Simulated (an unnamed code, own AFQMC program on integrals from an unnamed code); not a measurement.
# LiSe+ (singlet): quantum Monte Carlo beside coupled cluster, cc-pVDZ

Aim: compute LiSe+ (singlet) with auxiliary-field quantum Monte Carlo on the same integrals as coupled cluster, and set the energies side by side.

The runs use the unnamed code, Gaussian basis, and an in-house AFQMC program on its integrals; all values are calculated; cc-pVDZ, frozen cores.

The runs, in order: Full CI; PBE (unrestricted); r2SCAN (unrestricted); PBE0 (unrestricted); B3LYP (unrestricted); wB97M-V (unrestricted); B2PLYP (unrestricted); CCSD(T) on RHF; Full CI; CCSDT(Q) on RHF; CCSDTQ on RHF; CCSD(T) on RHF; CCSD(T) on RHF; Phaseless AFQMC, CISD trial on RHF; Phaseless AFQMC, single-determinant trial on RHF; Free-projection AFQMC, CISD trial on RHF; Phaseless AFQMC, first-order trial on RHF; UHF; CCSD(T) on UHF; Full CI in the symmetry of the determinant; CCSDT(Q) on UHF; CCSDTQ on UHF; Phaseless AFQMC, CISD trial on UHF; Phaseless AFQMC, first-order trial on UHF; Phaseless AFQMC, CISD trial on UHF.

4 further runs of the same task are left out: 4 that didn't finish.

## Step 1: The geometry

The geometry is a PBE0/def2-TZVP stationary point (not a proven minimum). No spin-orbit coupling is included. The filled d shell of Se may be among the frozen orbitals whatever the setting's name suggests; the logs give the count.

2 atoms, charge 1, spin multiplicity 1.

Atoms are counted from 1 here; the program's logs count them from 0.

Bond lengths: Se1–Li2 2.561 Å.

## Step 2: Full CI

Input file in.yaml:

```yaml
crystal:
  periodic: [false, false, false]
  atoms:
    - {symbol: Se, position_ang: [0.000000, 0.000000, 0.000000]}
    - {symbol: Li, position_ang: [0.000000, 0.000000, 2.560600]}
basis:
  gaussian: {orbitals: cc-pVDZ}
total_charge: 1
correlation: {method: fci, electrons: outside_noble_gas}
```

Run with:

```console
> dft run in.yaml --threads 1 --pin off --events-out ev --progress --plain --max-ram 1843MiB
```

The log of the run, shortened:

```text
Functional definition: HF
  name "HF"
  cite "Fock, Z. Phys. 61, 126 (1930) doi:10.1007/BF01340294"
  parent pbe
[...]
759 factors; integrals over basis functions are off by at most 2.2e-7 eV
[...]
mean field -65497.42500037 eV, -2406.9859730143 hartree, gradient 2.7e-6 eV, S^2 0.000000; 4 other end points of the search recorded, 0 dependent functions left out; unrestricted orbitals would lower it
unrestricted determinant -65499.01507168 eV, -2407.0444070571 hartree, S^2 1.0178
15 core orbitals not correlated: weight in the atoms' cores, before any rotation towards them, 1.000 or more for the frozen orbitals, at most 0.000 for the correlated occupied ones
reference -65497.42500037 eV, -2406.9859730143 hartree; 3, 3 occupied and 23, 23 virtual orbitals, 759 factors
state -65500.76156783 eV, -2407.1085896070 hartree
Total energy: -65500.76156783 eV, -2407.1085896070 hartree
```

Wall time 8.5 s (1 thread of Intel Xeon 6975P-C (Granite Rapids), shared host); peak memory 0.26 GiB.

From the report: 1,690,944 determinants, symmetry A1.

## Step 3: PBE (unrestricted)

in.yaml, as its differences from that of step 2:

```diff
@@ -8,2 +8,4 @@
 total_charge: 1
-correlation: {method: fci, electrons: outside_noble_gas}
+magnetization: {spin_polarized: true, initial_magnetization: 0}
+hamiltonian: {xc: {name: PBE}}
+output: {orbitals: {seedname: orbitals}}
```

Launched as before.

The log of the run, shortened:

```text
Functional definition: PBE
  name "PBE"
  cite "Perdew, Burke & Ernzerhof, Phys. Rev. Lett. 77, 3865 (1996) doi:10.1103/PhysRevLett.77.3865"
  parent pbe
[...]
459 factors; integrals over basis functions are off by at most 3.4e-4 eV
[...]
mean field -65535.15316139 eV, -2408.3724573587 hartree, gradient 1.6e-5 eV, S^2 1.003757; 9 other end points of the search recorded, 0 dependent functions left out
reference -65535.15323948 eV, -2408.3724602287 hartree; 18, 18 occupied and 23, 23 virtual orbitals, 459 factors
Total energy: -65535.15323948 eV, -2408.3724602287 hartree
```

It took 3.6 s on 1 thread of Intel Xeon 6975P-C (Granite Rapids), shared host.

From the report: ⟨S²⟩ of the determinant 1.004 (pure singlet: 0.00). The determinant is far from a pure spin state, so its energy mixes those of several spin states (harmless only where they are near-degenerate, as at dissociation).

## Step 4: r2SCAN (unrestricted)

in.yaml, as its differences from that of step 3:

```diff
@@ -9,3 +9,2 @@
 magnetization: {spin_polarized: true, initial_magnetization: 0}
-hamiltonian: {xc: {name: PBE}}
-output: {orbitals: {seedname: orbitals}}
+hamiltonian: {xc: {name: r2SCAN}}
```

Launched as before.

The log of the run, shortened:

```text
Functional definition: r2SCAN
  name "r2SCAN"
  cite "Furness, Kaplan, Ning, Perdew & Sun, J. Phys. Chem. Lett. 11, 8208 (2020) doi:10.1021/acs.jpclett.0c02405"
  cite "Furness, Kaplan, Ning, Perdew & Sun, J. Phys. Chem. Lett. 11, 9248 (2020) doi:10.1021/acs.jpclett.0c03077"
  parent r2scan
[...]
459 factors; integrals over basis functions are off by at most 3.4e-4 eV
[...]
mean field -65545.27371162 eV, -2408.7443807198 hartree, gradient 1.8e-5 eV, S^2 1.007959; 10 other end points of the search recorded, 0 dependent functions left out
reference -65545.27374147 eV, -2408.7443818167 hartree; 18, 18 occupied and 23, 23 virtual orbitals, 459 factors
Total energy: -65545.27374147 eV, -2408.7443818167 hartree
```

It took 8.5 s on 1 thread of Intel Xeon 6975P-C (Granite Rapids), shared host.

From the report: ⟨S²⟩ of the determinant 1.008 (pure singlet: 0.00). The determinant is far from a pure spin state, so its energy mixes those of several spin states (harmless only where they are near-degenerate, as at dissociation).

## Step 5: PBE0 (unrestricted)

in.yaml, as its differences from that of step 4:

```diff
@@ -9,2 +9,3 @@
 magnetization: {spin_polarized: true, initial_magnetization: 0}
-hamiltonian: {xc: {name: r2SCAN}}
+hamiltonian: {xc: {name: PBE0}}
+output: {orbitals: {seedname: orbitals}}
```

Launched as before.

The log of the run, shortened:

```text
Functional definition: PBE0
  name "PBE0"
  cite "Adamo & Barone, J. Chem. Phys. 110, 6158 (1999) doi:10.1063/1.478522"
  cite "Perdew, Burke & Ernzerhof, Phys. Rev. Lett. 77, 3865 (1996) doi:10.1103/PhysRevLett.77.3865"
  parent pbe
[...]
459 factors; integrals over basis functions are off by at most 3.4e-4 eV
[...]
mean field -65537.46507412 eV, -2408.4574185846 hartree, gradient 3.8e-5 eV, S^2 1.006088; 7 other end points of the search recorded, 0 dependent functions left out
reference -65537.46512725 eV, -2408.4574205369 hartree; 18, 18 occupied and 23, 23 virtual orbitals, 459 factors
Total energy: -65537.46512725 eV, -2408.4574205369 hartree
```

It took 2.5 s on 1 thread of Intel Xeon 6975P-C (Granite Rapids), shared host.

From the report: ⟨S²⟩ of the determinant 1.006 (pure singlet: 0.00). The determinant is far from a pure spin state, so its energy mixes those of several spin states (harmless only where they are near-degenerate, as at dissociation).

## Step 6: B3LYP (unrestricted)

in.yaml, as its differences from that of step 5:

```diff
@@ -9,3 +9,2 @@
 magnetization: {spin_polarized: true, initial_magnetization: 0}
-hamiltonian: {xc: {name: PBE0}}
-output: {orbitals: {seedname: orbitals}}
+hamiltonian: {xc: {name: B3LYP}}
```

Launched as before.

The log of the run, shortened:

```text
Functional definition: B3LYP
  name "B3LYP"
  cite "Stephens, Devlin, Chabalowski & Frisch, J. Phys. Chem. 98, 11623 (1994) doi:10.1021/j100096a001"
  cite "Becke, Phys. Rev. A 38, 3098 (1988) doi:10.1103/PhysRevA.38.3098"
  cite "Lee, Yang & Parr, Phys. Rev. B 37, 785 (1988) doi:10.1103/PhysRevB.37.785"
  cite "Vosko, Wilk & Nusair, Can. J. Phys. 58, 1200 (1980) doi:10.1139/p80-159"
[...]
459 factors; integrals over basis functions are off by at most 3.4e-4 eV
[...]
mean field -65546.91051739 eV, -2408.8045322226 hartree, gradient 1.5e-5 eV, S^2 1.004254; 9 other end points of the search recorded, 0 dependent functions left out
reference -65546.91080841 eV, -2408.8045429172 hartree; 18, 18 occupied and 23, 23 virtual orbitals, 459 factors
Total energy: -65546.91080841 eV, -2408.8045429172 hartree
```

It took 4.1 s on 1 thread of Intel Xeon 6975P-C (Granite Rapids), shared host.

From the report: ⟨S²⟩ of the determinant 1.004 (pure singlet: 0.00). The determinant is far from a pure spin state, so its energy mixes those of several spin states (harmless only where they are near-degenerate, as at dissociation).

## Step 7: wB97M-V (unrestricted)

in.yaml, as its differences from that of step 6:

```diff
@@ -9,2 +9,3 @@
 magnetization: {spin_polarized: true, initial_magnetization: 0}
-hamiltonian: {xc: {name: B3LYP}}
+hamiltonian: {xc: {name: wB97M-V}}
+output: {orbitals: {seedname: orbitals}}
```

Launched as before.

The log of the run, shortened:

```text
Functional definition: wB97M-V
  name "wB97M-V"
  cite "Mardirossian & Head-Gordon, J. Chem. Phys. 144, 214110 (2016) doi:10.1063/1.4952647"
  cite "Becke, J. Chem. Phys. 107, 8554 (1997) doi:10.1063/1.475007"
  cite "Vydrov & Van Voorhis, J. Chem. Phys. 133, 244103 (2010) doi:10.1063/1.3521275"
  # Of w^i u^j: cxij and so on, Table III.
[...]
  gx(w, u) = 1 - cx + cx01*u + cx10*w
[...]
459 factors; integrals over basis functions are off by at most 3.4e-4 eV
152 factors; integrals over basis functions are off by at most 2.3e-5 eV
[...]
mean field -65542.03733852 eV, -2408.6254462019 hartree, gradient 1.2e-5 eV, S^2 1.004157; 5 other end points of the search recorded, 0 dependent functions left out
reference -65542.03742350 eV, -2408.6254493250 hartree; 18, 18 occupied and 23, 23 virtual orbitals, 459 factors
Total energy: -65542.03742350 eV, -2408.6254493250 hartree
```

It took 8.5 s on 1 thread of Intel Xeon 6975P-C (Granite Rapids), shared host.

From the report: ⟨S²⟩ of the determinant 1.004 (pure singlet: 0.00). The determinant is far from a pure spin state, so its energy mixes those of several spin states (harmless only where they are near-degenerate, as at dissociation).

## Step 8: B2PLYP (unrestricted)

in.yaml, as its differences from that of step 7:

```diff
@@ -9,3 +9,3 @@
 magnetization: {spin_polarized: true, initial_magnetization: 0}
-hamiltonian: {xc: {name: wB97M-V}}
-output: {orbitals: {seedname: orbitals}}
+hamiltonian: {xc: {name: B2PLYP}}
+correlation: {electrons: outside_noble_gas}
```

The command is unchanged.

The log of the run, shortened:

```text
Functional definition: B2PLYP
  name "B2PLYP"
  cite "Grimme, J. Chem. Phys. 124, 034108 (2006) doi:10.1063/1.2148954"
  cite "Becke, Phys. Rev. A 38, 3098 (1988) doi:10.1103/PhysRevA.38.3098"
  cite "Lee, Yang & Parr, Phys. Rev. B 37, 785 (1988) doi:10.1103/PhysRevB.37.785"
[...]
459 factors; integrals over basis functions are off by at most 3.4e-4 eV
[...]
mean field -65533.27460312 eV, -2408.3034216157 hartree, gradient 1.7e-6 eV, S^2 1.008500; 6 other end points of the search recorded, 0 dependent functions left out
15 core orbitals not correlated: weight in the atoms' cores, before any rotation towards them, 1.000 or more for the frozen orbitals, at most 0.000 for the correlated occupied ones
reference -65533.27477749 eV, -2408.3034280238 hartree; 3, 3 occupied and 23, 23 virtual orbitals, 459 factors
second order -2.36989587 eV of doubles, -0.00000000 eV of singles
Total energy: -65533.91464938 eV, -2408.3269428818 hartree
```

Wall time 2.4 s (1 thread of Intel Xeon 6975P-C (Granite Rapids), shared host).

From the report: ⟨S²⟩ of the determinant 1.008 (pure singlet: 0.00). The determinant is far from a pure spin state, so its energy mixes those of several spin states (harmless only where they are near-degenerate, as at dissociation).

## Step 9: CCSD(T) on RHF

Input file in.yaml:

```yaml
crystal:
  periodic: [false, false, false]
  atoms:
    - {symbol: Se, position_ang: [0.000000, 0.000000, 0.000000]}
    - {symbol: Li, position_ang: [0.000000, 0.000000, 2.560600]}
basis:
  gaussian: {orbitals: cc-pVDZ}
total_charge: 1
magnetization: {spin_polarized: false}
correlation: {method: ccsd_t, electrons: outside_noble_gas, hamiltonian_folder: ham}
```

Same command.

The log of the run, shortened:

```text
Functional definition: HF
  name "HF"
  cite "Fock, Z. Phys. 61, 126 (1930) doi:10.1007/BF01340294"
  parent pbe
[...]
459 factors; integrals over basis functions are off by at most 3.4e-4 eV
[...]
mean field -65497.42499316 eV, -2406.9859727494 hartree, gradient 1.5e-6 eV, S^2 0.000000; 5 other end points of the search recorded, 0 dependent functions left out; unrestricted orbitals would lower it
[...]
reference -65497.42499316 eV, -2406.9859727494 hartree; 3, 3 occupied and 23, 23 virtual orbitals, 459 factors
second order -2.30655817 eV of doubles, -0.00000000 eV of singles
cycle   1  -3.02442692 eV  change   -1.5e-2 eV  update   1.2e-2
[...]
cycle  12  -3.04439063 eV  change   -3.3e-6 eV  update   7.4e-6
perturbative correction -0.12347301 eV, -0.0045375494 hartree
Total energy: -65500.59285680 eV, -2407.1023895908 hartree
```

It took 0.69 s on 1 thread of Intel Xeon 6975P-C (Granite Rapids), shared host.

From the report: correlation -3.1679 eV; T1 0.008; largest double amplitude 0.33.

This run also writes the integrals to the folder ham.

## Step 10: Full CI

Input file in.yaml:

```yaml
hamiltonian:
  integrals:
    folder: ../ham
correlation: {method: fci}
```

Same command.

The log of the run:

```text
Functional definition: HF
  name "HF"
  cite "Fock, Z. Phys. 61, 126 (1930) doi:10.1007/BF01340294"
  parent pbe
  exchange = exact_x
  correlation = 0
reference -65497.42499316 eV, -2406.9859727494 hartree; 3, 3 occupied and 23, 23 virtual orbitals, 459 factors
state -65500.76155942 eV, -2407.1085892980 hartree
Total energy: -65500.76155942 eV, -2407.1085892980 hartree
```

Run time: 7.5 s. Hardware: 1 thread of Intel Xeon 6975P-C (Granite Rapids), shared host.

From the report: 1,690,944 determinants.

## Step 11: CCSDT(Q) on RHF

Input file in.yaml:

```yaml
crystal:
  periodic: [false, false, false]
  atoms:
    - {symbol: Se, position_ang: [0.000000, 0.000000, 0.000000]}
    - {symbol: Li, position_ang: [0.000000, 0.000000, 2.560600]}
basis:
  gaussian: {orbitals: cc-pVDZ}
total_charge: 1
magnetization: {spin_polarized: false}
correlation: {method: ccsdt_q, electrons: outside_noble_gas}
```

The command is unchanged.

The log of the run, shortened:

```text
Functional definition: HF
  name "HF"
  cite "Fock, Z. Phys. 61, 126 (1930) doi:10.1007/BF01340294"
  parent pbe
[...]
759 factors; integrals over basis functions are off by at most 2.2e-7 eV
[...]
mean field -65497.42500037 eV, -2406.9859730143 hartree, gradient 2.7e-6 eV, S^2 0.000000; 5 other end points of the search recorded, 0 dependent functions left out; unrestricted orbitals would lower it
[...]
reference -65497.42500037 eV, -2406.9859730143 hartree; 3, 3 occupied and 23, 23 virtual orbitals, 759 factors
second order -2.30656485 eV of doubles, -0.00000000 eV of singles
cycle   1  -2.72045913 eV  change   -4.1e-1 eV  update   6.2e-2
[...]
cycle  24  -3.32907512 eV  change   -1.7e-7 eV  update   1.1e-7
perturbative correction -0.01044022 eV, -0.0003836709 hartree
WARN: these amplitudes may be one of several solutions (largest doubles amplitude 0.95, level shift 0.00 eV)
Total energy: -65500.76451570 eV, -2407.1086979393 hartree
```

It took 1.5 s on 1 thread of Intel Xeon 6975P-C (Granite Rapids), shared host.

From the report: correlation -3.3395 eV; T1 0.008; largest double amplitude 0.95. The report flags that the cluster equations may have other roots.

## Step 12: CCSDTQ on RHF

in.yaml, as its differences from that of step 11:

```diff
@@ -9,2 +9,2 @@
 magnetization: {spin_polarized: false}
-correlation: {method: ccsdt_q, electrons: outside_noble_gas}
+correlation: {method: ccsdtq, electrons: outside_noble_gas}
```

Same command.

The log of the run, shortened:

```text
Functional definition: HF
  name "HF"
  cite "Fock, Z. Phys. 61, 126 (1930) doi:10.1007/BF01340294"
  parent pbe
[...]
759 factors; integrals over basis functions are off by at most 2.2e-7 eV
[...]
mean field -65497.42500037 eV, -2406.9859730143 hartree, gradient 2.7e-6 eV, S^2 0.000000; 5 other end points of the search recorded, 0 dependent functions left out; unrestricted orbitals would lower it
[...]
reference -65497.42500037 eV, -2406.9859730143 hartree; 3, 3 occupied and 23, 23 virtual orbitals, 759 factors
second order -2.30656485 eV of doubles, -0.00000000 eV of singles
cycle   1  -2.72045913 eV  change   -4.1e-1 eV  update   6.2e-2
[...]
cycle  28  -3.33644171 eV  change    3.0e-8 eV  update   5.0e-7
WARN: these amplitudes may be one of several solutions (largest doubles amplitude 0.97, level shift 0.00 eV)
Total energy: -65500.76144208 eV, -2407.1085849856 hartree
```

It took 8.5 s on 1 thread of Intel Xeon 6975P-C (Granite Rapids), shared host.

From the report: correlation -3.3364 eV; T1 0.008; largest double amplitude 0.97. The report flags that the cluster equations may have other roots.

[end of part 1 of 3]
